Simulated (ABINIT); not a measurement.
# LuCd (Pm-3m) in ABINIT: equation of state

Aim: energy against volume of LuCd in PBE, for its equilibrium volume and stiffness.

All numbers are computed with ABINIT 10.8.3 (patched build); they aren't measurements. Logs are shortened: lines on timing, memory, paths and dates and some standing lists are left out, and cuts for length are marked. The log counts tension as positive stress, the text compression.

**1. Starting point**

The structure is cubic, space group Pm-3m (No. 221). Conventional cell: a = 3.641 Å, b = 3.641 Å, c = 3.641 Å, α = 90.00°, β = 90.00°, γ = 90.00°. Around Lu (site symmetry m-3m) lie 8 Cd at 3.15 Å. Cd (site symmetry m-3m) is surrounded by 8 Lu at 3.15 Å.

The cell comes from a database or a generator and needn't be the stable form of this composition.

**2. Equation of state, PBE**

run.abi reads:

```
ndtset 7
getwfk -1
scalecart1 3*0.9795861087
scalecart2 3*0.9864848297
scalecart3 3*0.9932883884
scalecart4 3*1.0000000000
scalecart5 3*1.0066227096
scalecart6 3*1.0131594038
scalecart7 3*1.0196128224

pp_dirpath "./"
pseudos "Lu.GGA_PBE-JTH.xml, Cd.GGA_PBE-JTH.xml"

acell 6.880474017 6.880474017 6.880474017
rprim
     1.0000000000     0.0000000000     0.0000000000
     0.0000000000     1.0000000000     0.0000000000
     0.0000000000     0.0000000000     1.0000000000
ntypat 2
znucl 71 48
natom 2
typat 1 2
xred
     0.5000000000     0.5000000000     0.5000000000
     0.0000000000     0.0000000000     0.0000000000

ecut 23.0
pawecutdg 45.0

kptopt 1
ngkpt 7 7 7
nshiftk 1
shiftk 0.0 0.0 0.0

ixc 11

nband 23
occopt 3
tsmear 0.05 eV

nstep 100
tolvrs 1.0e-9

iomode 3
prtwf 1
prtden 0
prteig 0
prtebands 0
```

Potentials or basis: JTH PAW PBE v2.0.

On the command line:

```
$ abinit run.abi > log 2>&1
```

run.abo:

```text
.Version 10.8.3 of ABINIT
 DATASET    1 : space group Pm -3 m (#221); Bravais cP (primitive cubic)
================================================================================
 Values of the parameters that define the memory need for DATASET  1.
     intxc =       0    ionmov =       0      iscf =      17    lmnmax =      32
     lnmax =       8     mgfft =      30  mpssoang =       4    mqgrid =    3001
     natom =       2  nloc_mem =       2    nspden =       1   nspinor =       1
    nsppol =       1      nsym =      48    n1xccc =       1    ntypat =       2
    occopt =       3   xclevel =       2
       mpw =        1629          nfft =       27000          nkpt =          20
 PAW method is used; the additional fine FFT grid is defined by:
   mgfftf=        45    nfftf =     91125
================================================================================
================================================================================
[... 71 lines left out ...]
 DATASET    7 : space group Pm -3 m (#221); Bravais cP (primitive cubic)
================================================================================
 Values of the parameters that define the memory need for DATASET  7.
     intxc =       0    ionmov =       0      iscf =      17    lmnmax =      32
     lnmax =       8     mgfft =      32  mpssoang =       4    mqgrid =    3001
     natom =       2  nloc_mem =       2    nspden =       1   nspinor =       1
    nsppol =       1      nsym =      48    n1xccc =       1    ntypat =       2
    occopt =       3   xclevel =       2
       mpw =        1841          nfft =       32768          nkpt =          20
 PAW method is used; the additional fine FFT grid is defined by:
   mgfftf=        45    nfftf =     91125
================================================================================
================================================================================

--------------------------------------------------------------------------------
------------- Echo of variables that govern the present computation ------------
--------------------------------------------------------------------------------
 -outvars: echo values of preprocessed input variables --------
            acell      6.8804740170E+00  6.8804740170E+00  6.8804740170E+00 Bohr
              amu      1.74967000E+02  1.12411000E+02
             ecut      2.30000000E+01 Hartree
           getwfk          -1
              ixc          11
           jdtset        1    2    3    4    5    6    7
         kptrlatt        7    0    0      0    7    0      0    0    7
          kptrlen1     4.71801174E+01
          kptrlen2     4.75123827E+01
          kptrlen3     4.78400646E+01
          kptrlen4     4.81633181E+01
          kptrlen5     4.84822898E+01
          kptrlen6     4.87971187E+01
          kptrlen7     4.91079367E+01
            natom           2
            nband          23
           ndtset           7
            ngfft1         30      30      30
            ngfft2         30      30      30
            ngfft3         30      30      30
            ngfft4         30      30      30
            ngfft5         30      30      30
            ngfft6         32      32      32
            ngfft7         32      32      32
          ngfftdg          45      45      45
             nkpt          20
            nstep         100
             nsym          48
           ntypat           2
           occopt           3
        pawecutdg      4.50000000E+01 Hartree
         pawxcdev           0
           prtden           0
        prtebands           0
           prteig           0
            rprim1     9.7958610870E-01  0.0000000000E+00  0.0000000000E+00
                       0.0000000000E+00  9.7958610870E-01  0.0000000000E+00
                       0.0000000000E+00  0.0000000000E+00  9.7958610870E-01
            rprim2     9.8648482970E-01  0.0000000000E+00  0.0000000000E+00
                       0.0000000000E+00  9.8648482970E-01  0.0000000000E+00
                       0.0000000000E+00  0.0000000000E+00  9.8648482970E-01
            rprim3     9.9328838840E-01  0.0000000000E+00  0.0000000000E+00
                       0.0000000000E+00  9.9328838840E-01  0.0000000000E+00
                       0.0000000000E+00  0.0000000000E+00  9.9328838840E-01
            rprim4     1.0000000000E+00  0.0000000000E+00  0.0000000000E+00
                       0.0000000000E+00  1.0000000000E+00  0.0000000000E+00
                       0.0000000000E+00  0.0000000000E+00  1.0000000000E+00
            rprim5     1.0066227096E+00  0.0000000000E+00  0.0000000000E+00
                       0.0000000000E+00  1.0066227096E+00  0.0000000000E+00
                       0.0000000000E+00  0.0000000000E+00  1.0066227096E+00
            rprim6     1.0131594038E+00  0.0000000000E+00  0.0000000000E+00
                       0.0000000000E+00  1.0131594038E+00  0.0000000000E+00
                       0.0000000000E+00  0.0000000000E+00  1.0131594038E+00
            rprim7     1.0196128224E+00  0.0000000000E+00  0.0000000000E+00
                       0.0000000000E+00  1.0196128224E+00  0.0000000000E+00
                       0.0000000000E+00  0.0000000000E+00  1.0196128224E+00
          spgroup         221
           tolvrs      1.00000000E-09
           tsmear      1.83746611E-03 Hartree
            typat      1  2
           useylm           1
           xangst1     1.7833316362E+00  1.7833316362E+00  1.7833316362E+00
                       0.0000000000E+00  0.0000000000E+00  0.0000000000E+00
           xangst2     1.7958907235E+00  1.7958907235E+00  1.7958907235E+00
                       0.0000000000E+00  0.0000000000E+00  0.0000000000E+00
           xangst3     1.8082765682E+00  1.8082765682E+00  1.8082765682E+00
                       0.0000000000E+00  0.0000000000E+00  0.0000000000E+00
           xangst4     1.8204950238E+00  1.8204950238E+00  1.8204950238E+00
                       0.0000000000E+00  0.0000000000E+00  0.0000000000E+00
           xangst5     1.8325516336E+00  1.8325516336E+00  1.8325516336E+00
                       0.0000000000E+00  0.0000000000E+00  0.0000000000E+00
           xangst6     1.8444516529E+00  1.8444516529E+00  1.8444516529E+00
                       0.0000000000E+00  0.0000000000E+00  0.0000000000E+00
           xangst7     1.8562000693E+00  1.8562000693E+00  1.8562000693E+00
                       0.0000000000E+00  0.0000000000E+00  0.0000000000E+00
            xcart1     3.3700083842E+00  3.3700083842E+00  3.3700083842E+00
                       0.0000000000E+00  0.0000000000E+00  0.0000000000E+00
            xcart2     3.3937416195E+00  3.3937416195E+00  3.3937416195E+00
                       0.0000000000E+00  0.0000000000E+00  0.0000000000E+00
            xcart3     3.4171474739E+00  3.4171474739E+00  3.4171474739E+00
                       0.0000000000E+00  0.0000000000E+00  0.0000000000E+00
            xcart4     3.4402370085E+00  3.4402370085E+00  3.4402370085E+00
                       0.0000000000E+00  0.0000000000E+00  0.0000000000E+00
            xcart5     3.4630206992E+00  3.4630206992E+00  3.4630206992E+00
                       0.0000000000E+00  0.0000000000E+00  0.0000000000E+00
            xcart6     3.4855084765E+00  3.4855084765E+00  3.4855084765E+00
                       0.0000000000E+00  0.0000000000E+00  0.0000000000E+00
            xcart7     3.5077097660E+00  3.5077097660E+00  3.5077097660E+00
                       0.0000000000E+00  0.0000000000E+00  0.0000000000E+00
             xred      5.0000000000E-01  5.0000000000E-01  5.0000000000E-01
                       0.0000000000E+00  0.0000000000E+00  0.0000000000E+00
            znucl       71.00000   48.00000

================================================================================

 chkinp: Checking input parameters for consistency, jdtset=   1.

 chkinp: Checking input parameters for consistency, jdtset=   2.
[... 40 lines left out ...]
 getcut: wavevector=  0.0000  0.0000  0.0000  ngfft=  45  45  45
         ecut(hartree)=     45.000   => boxcut(ratio)=   2.16182

--- Pseudopotential description ------------------------------------------------
- pspini: atom type   1  psp file is ./Lu.GGA_PBE-JTH.xml
 Pseudopotential format is: paw10
 basis_size (lnmax)=  8 (lmn_size= 32), orbitals=   0   0   1   1   2   2   3   3
 Spheres core radius: rc_sph= 2.50723334
 Shapefunction is SIN type: shapef(r)=[sin(pi*r/rshp)/(pi*r/rshp)]**2
 Radius for shape functions =  2.31030136
 Compensation charge density is not taken into account in XC energy/potential

- pspini: atom type   2  psp file is ./Cd.GGA_PBE-JTH.xml
 Pseudopotential format is: paw10
 basis_size (lnmax)=  6 (lmn_size= 18), orbitals=   0   0   1   1   2   2
 Spheres core radius: rc_sph= 2.50233826
 Shapefunction is BESSEL type: shapef(r,l)=aa(1,l)*jl(q(1,l)*r)+aa(2,l)*jl(q(2,l)*r)
 Radius for shape functions =  2.31074885
 Compensation charge density is not taken into account in XC energy/potential

   3.71707336E+03                                ecore*ucvol(ha*bohr**3)
--------------------------------------------------------------------------------

================================================================================

--- !BeginCycle
iteration_state: {dtset: 1, }
solver: {iscf: 17, nstep: 100, nline: 4, wfoptalg: 10, }
tolerances: {tolvrs: 1.00E-09, }
...
[... 1382 lines left out ...]
-Cartesian components of stress tensor (GPa)         [Pressure= -2.4750E+00 GPa]
- sigma(1 1)=  2.47496186E+00  sigma(3 2)=  0.00000000E+00
- sigma(2 2)=  2.47496186E+00  sigma(3 1)=  0.00000000E+00
- sigma(3 3)=  2.47496186E+00  sigma(2 1)=  0.00000000E+00

== END DATASET(S) ==============================================================
================================================================================

 -outvars: echo values of variables after computation  --------
            acell      6.8804740170E+00  6.8804740170E+00  6.8804740170E+00 Bohr
           etotal1    -3.2519611810E+02
           etotal2    -3.2519732777E+02
           etotal3    -3.2519814328E+02
           etotal4    -3.2519861545E+02
           etotal5    -3.2519877573E+02
           etotal6    -3.2519866788E+02
           etotal7    -3.2519830015E+02
            fcart1    -0.0000000000E+00 -0.0000000000E+00 -0.0000000000E+00
                      -0.0000000000E+00 -0.0000000000E+00 -0.0000000000E+00
            fcart2    -0.0000000000E+00 -0.0000000000E+00 -0.0000000000E+00
                      -0.0000000000E+00 -0.0000000000E+00 -0.0000000000E+00
            fcart3    -0.0000000000E+00 -0.0000000000E+00 -0.0000000000E+00
                      -0.0000000000E+00 -0.0000000000E+00 -0.0000000000E+00
            fcart4    -0.0000000000E+00 -0.0000000000E+00 -0.0000000000E+00
                      -0.0000000000E+00 -0.0000000000E+00 -0.0000000000E+00
            fcart5    -0.0000000000E+00 -0.0000000000E+00 -0.0000000000E+00
                      -0.0000000000E+00 -0.0000000000E+00 -0.0000000000E+00
[... 38 lines left out ...]
                       0.0000000000E+00  0.0000000000E+00  0.0000000000E+00
           xangst1     1.7833316362E+00  1.7833316362E+00  1.7833316362E+00
                       0.0000000000E+00  0.0000000000E+00  0.0000000000E+00
           xangst2     1.7958907235E+00  1.7958907235E+00  1.7958907235E+00
                       0.0000000000E+00  0.0000000000E+00  0.0000000000E+00
           xangst3     1.8082765682E+00  1.8082765682E+00  1.8082765682E+00
                       0.0000000000E+00  0.0000000000E+00  0.0000000000E+00
           xangst4     1.8204950238E+00  1.8204950238E+00  1.8204950238E+00
                       0.0000000000E+00  0.0000000000E+00  0.0000000000E+00
           xangst5     1.8325516336E+00  1.8325516336E+00  1.8325516336E+00
                       0.0000000000E+00  0.0000000000E+00  0.0000000000E+00
           xangst6     1.8444516529E+00  1.8444516529E+00  1.8444516529E+00
                       0.0000000000E+00  0.0000000000E+00  0.0000000000E+00
           xangst7     1.8562000693E+00  1.8562000693E+00  1.8562000693E+00
                       0.0000000000E+00  0.0000000000E+00  0.0000000000E+00
             xred      5.0000000000E-01  5.0000000000E-01  5.0000000000E-01
                       0.0000000000E+00  0.0000000000E+00  0.0000000000E+00
 Calculation completed.
```

Wall time 7.1 min (1 thread of Arm Neoverse V1, shared host); peak memory 0.19 GiB.

Results:

| Property | Result |
| --- | --- |
| Equilibrium volume | 24.65 Å³/atom |
| Bulk modulus | 63 GPa |
| Pressure derivative of the bulk modulus | 4.7 (rough: it moves with the points fitted) |

Energy against volume, from the lowest point:
```csv
volume (Å³/atom),energy (meV/atom)
22.686,36.16
23.169,19.70
23.651,8.61
24.134,2.18
24.617,0.00
25.099,1.47
25.582,6.47
```

Caveat: pressures at fixed basis lie under the slope of the energies.
